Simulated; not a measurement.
This script for a surface slab of Cd3Pt, space group I4/mmm with the DFT code, driven from Python holds a mistake.

`cd3pt.cif`
```cif
data_Cd3Pt
_cell_length_a 5.219641
_cell_length_b 5.219641
_cell_length_c 5.219641
_cell_angle_alpha 133.12744
_cell_angle_beta 133.12744
_cell_angle_gamma 68.45408
_symmetry_space_group_name_H-M 'P 1'
_symmetry_Int_Tables_number 1
loop_
_symmetry_equiv_pos_as_xyz
'x, y, z'
loop_
_atom_site_label
_atom_site_type_symbol
_atom_site_fract_x
_atom_site_fract_y
_atom_site_fract_z
Cd1 Cd    0.750000    0.250000    0.500000
Cd2 Cd    0.250000    0.750000    0.500000
Cd3 Cd    0.500000    0.500000    0.000000
Pt4 Pt    0.000000    0.000000    0.000000
```

The script, `run_slab.py`:
```python
"""Slab calculation for Cd3Pt."""

import dft as az
from ase.build import surface
from ase.io import read
import numpy as np

SMEARING = "fermi_dirac"
WIDTH_EV = 0.1
XC = "pbesol"
CUTOFF_EV = 510

atoms = read("cd3pt.cif")
# Miller indices count the vectors of the cell as typed
slab = surface(atoms, (0, 0, 1), 3, vacuum=6.0)
slab.pbc = (True, True, False)

print(slab.get_chemical_formula(), "area {:.3f} A^2, cell height {:.2f} A".format(np.linalg.norm(np.cross(slab.cell[0], slab.cell[1])), slab.cell[2, 2]))


def settings(structure):
    return (
        az.Crystal.from_ase(structure).calculation()
        .occupations(SMEARING, width=WIDTH_EV)
        .functional(XC)
        .basis(CUTOFF_EV)
    )


calc = (
    settings(slab)
    .kpoints(4, 4, 1)
    .relax(force_tolerance=0.03, max_steps=30)
)
done = calc.run(threads=1, pin="off")
r = done.report

print(f"slab free energy {r['free_energy_ev']:.4f} eV, Fermi level {r['fermi_energy_ev']:.3f} eV")

# surface energy from the bulk energy at the same settings
bulk = settings(atoms).kpoints(8, 8, 8).report
excess = r["free_energy_ev"] - bulk["free_energy_ev"] * len(slab) / len(atoms)
area = np.linalg.norm(np.cross(slab.cell[0], slab.cell[1]))
print(f"mean surface energy {excess / (2 * area) * 16.02177:.3f} J/m^2 ({1000 * excess / (2 * area):.1f} meV/A^2)")

print("atom   z before  z after (A)")
for atom, site in zip(slab, done.lattice.sites):
    print(f"{atom.symbol:3s} {atom.z:9.3f} {site.position_ang[2]:9.3f}")
```

```console
$ python run_slab.py
Cd9Pt3 area 25.341 A^2, cell height 19.34 A
DeckWarning: crystal.periodic: the lattice vector that does not repeat stood 0.000° off the slab's normal, 19.340 Å along it as the deck builds it. The run solves the slab on a vector along the normal, 38.480 Å long, with every atom where it was (on the deck's vector they left 12.00 Å outside them, and the widest stretch free of ions among them is 1.47 Å). A fractional position that the run reports is one of the run's cell, which starts as this one, and not of the deck's: it goes into a deck with that cell's vectors. The slab on that cell runs as it stands in a deck that lists each atom with its symbol and moment, types crystal.periodic and leaves out crystal.checkpoint, crystal.saddle_side [...]
slab free energy -110807.1774 eV, Fermi level -4.247 eV
Traceback (most recent call last):
  File "run_slab.py", line 41, in <module>
    bulk = settings(atoms).kpoints(8, 8, 8).report
           ^^^^^^^^^^^^^^^^^^^^^^^^^^^^^^^^^^^^^^^
AttributeError: 'Calculation' object has no attribute 'report'
$ echo $?
1
```
(Warnings from the package without file and line, shortened.)

Why does it end like this?

The fault: the calculation is never run. Mended:

```diff
--- before
+++ after
@@ -40,3 +40,3 @@
 # surface energy from the bulk energy at the same settings
-bulk = settings(atoms).kpoints(8, 8, 8).report
+bulk = settings(atoms).kpoints(8, 8, 8).run(threads=1, pin="off").report
 excess = r["free_energy_ev"] - bulk["free_energy_ev"] * len(slab) / len(atoms)
```

With that change:

`python run_slab.py` gives:
```text
Cd9Pt3 area 25.341 A^2, cell height 19.34 A
DeckWarning: crystal.periodic: the lattice vector that does not repeat stood 0.000° off the slab's normal, 19.340 Å along it as the deck builds it. The run solves the slab on a vector along the normal, 38.480 Å long, with every atom where it was (on the [...]
slab free energy -110807.1774 eV, Fermi level -4.247 eV
mean surface energy 1.083 J/m^2 (67.6 meV/A^2)
atom   z before  z after (A)
Cd      7.468     7.308
Cd      7.468     7.308
Cd      6.000     6.079
Pt      6.000     6.430
Cd     10.404    10.290
Cd     10.404    10.290
Cd      8.936     9.111
Pt      8.936     9.021
Cd     13.340    13.200
Cd     13.340    13.200
Cd     11.872    11.864
Pt     11.872    11.938
```
(Warnings from the package without file and line, shortened.)

Absolute energies stand on the zero of these potentials, so only differences at equal settings mean something. A total without «per atom» is that of the whole cell that was run. No spin polarisation was allowed. The mesh is modest for a metal, so energies can be off by several to tens of meV an atom and pressures by half a GPa or more; differences at equal mesh fare better. The relaxation stopped at 0.017 eV/Å, so the energy gained is a lower bound and displacements are uncertain. Spin-orbit coupling, which matters for elements this heavy, is left out. The structure comes from a database of computed cells and needn't be a stable or known phase. The slab is thin and cut from the structure as given; a cut can leave two unlike or polar faces, and the surface energy is then their mean. Miller indices refer to the vectors of the cell as typed, and the lattice isn't relaxed for this functional, so relaxation and surface energy can hold strain. Wall time of the script: 8.1 min on 1 thread of AMD EPYC 7R43 64-Core Processor (Zen 3) (shared host), peak memory 2 GiB.
